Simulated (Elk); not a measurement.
## AlAg: equation of state with PBEsol

Crystal: AlAg.

```
Ag Al
1.0
     2.92639    0.00000    0.00000
    -1.46319    2.53433    0.00000
     0.00000    0.00000    4.42760
Ag Al
1 1
Direct
  0.66667 0.33333 0.00000
  0.00000 0.00000 0.50000
```

The cell comes from a database or a generator and needn't be the stable form of this composition.

- Program: Elk 11.2.3 (patched build)
- Task: equation of state
- Functional: PBEsol
- Potentials or basis: APW+lo converged
- rgkmax: 10
- k mesh: 10 × 10 × 6
- Occupations: fermi-dirac, width 0.05 eV
- Spin: no spin polarisation
- Local orbitals added to the species files: ["Al d"]
- Muffin-tin radii: Al 2.19, Ag 2.59 bohr
- gmaxvr: 20
- lmaxapw: 10
- lmaxo: 10
- nrmtscf: 1.5
- nxlo: 2
- lorbcnd: yes
- nempty: 8
- epspot: 1e-06
- epsengy: 1e-05
- maxscl: 120
- tforce: yes

```
Equilibrium volume                        : 16.17 Å³/atom
Bulk modulus at fixed shape and positions : 108 GPa
Pressure derivative of the bulk modulus   : 5.0
```

Energy against volume, from the lowest point:
| volume (Å³/atom) | energy (meV/atom) |
| --- | --- |
| 15.433 | 12.30 |
| 15.762 | 3.53 |
| 16.090 | 0.00 |
| 16.418 | 1.12 |
| 16.747 | 6.34 |
| 17.075 | 15.20 |
| 17.404 | 27.28 |

All runs of the series together: 24 min on 2 threads of Arm Neoverse V2, on a shared host.

Caveat: the cell was scaled at fixed shape and fractional positions, which overstates the stiffness of a crystal with free parameters, most of all of layers and chains.
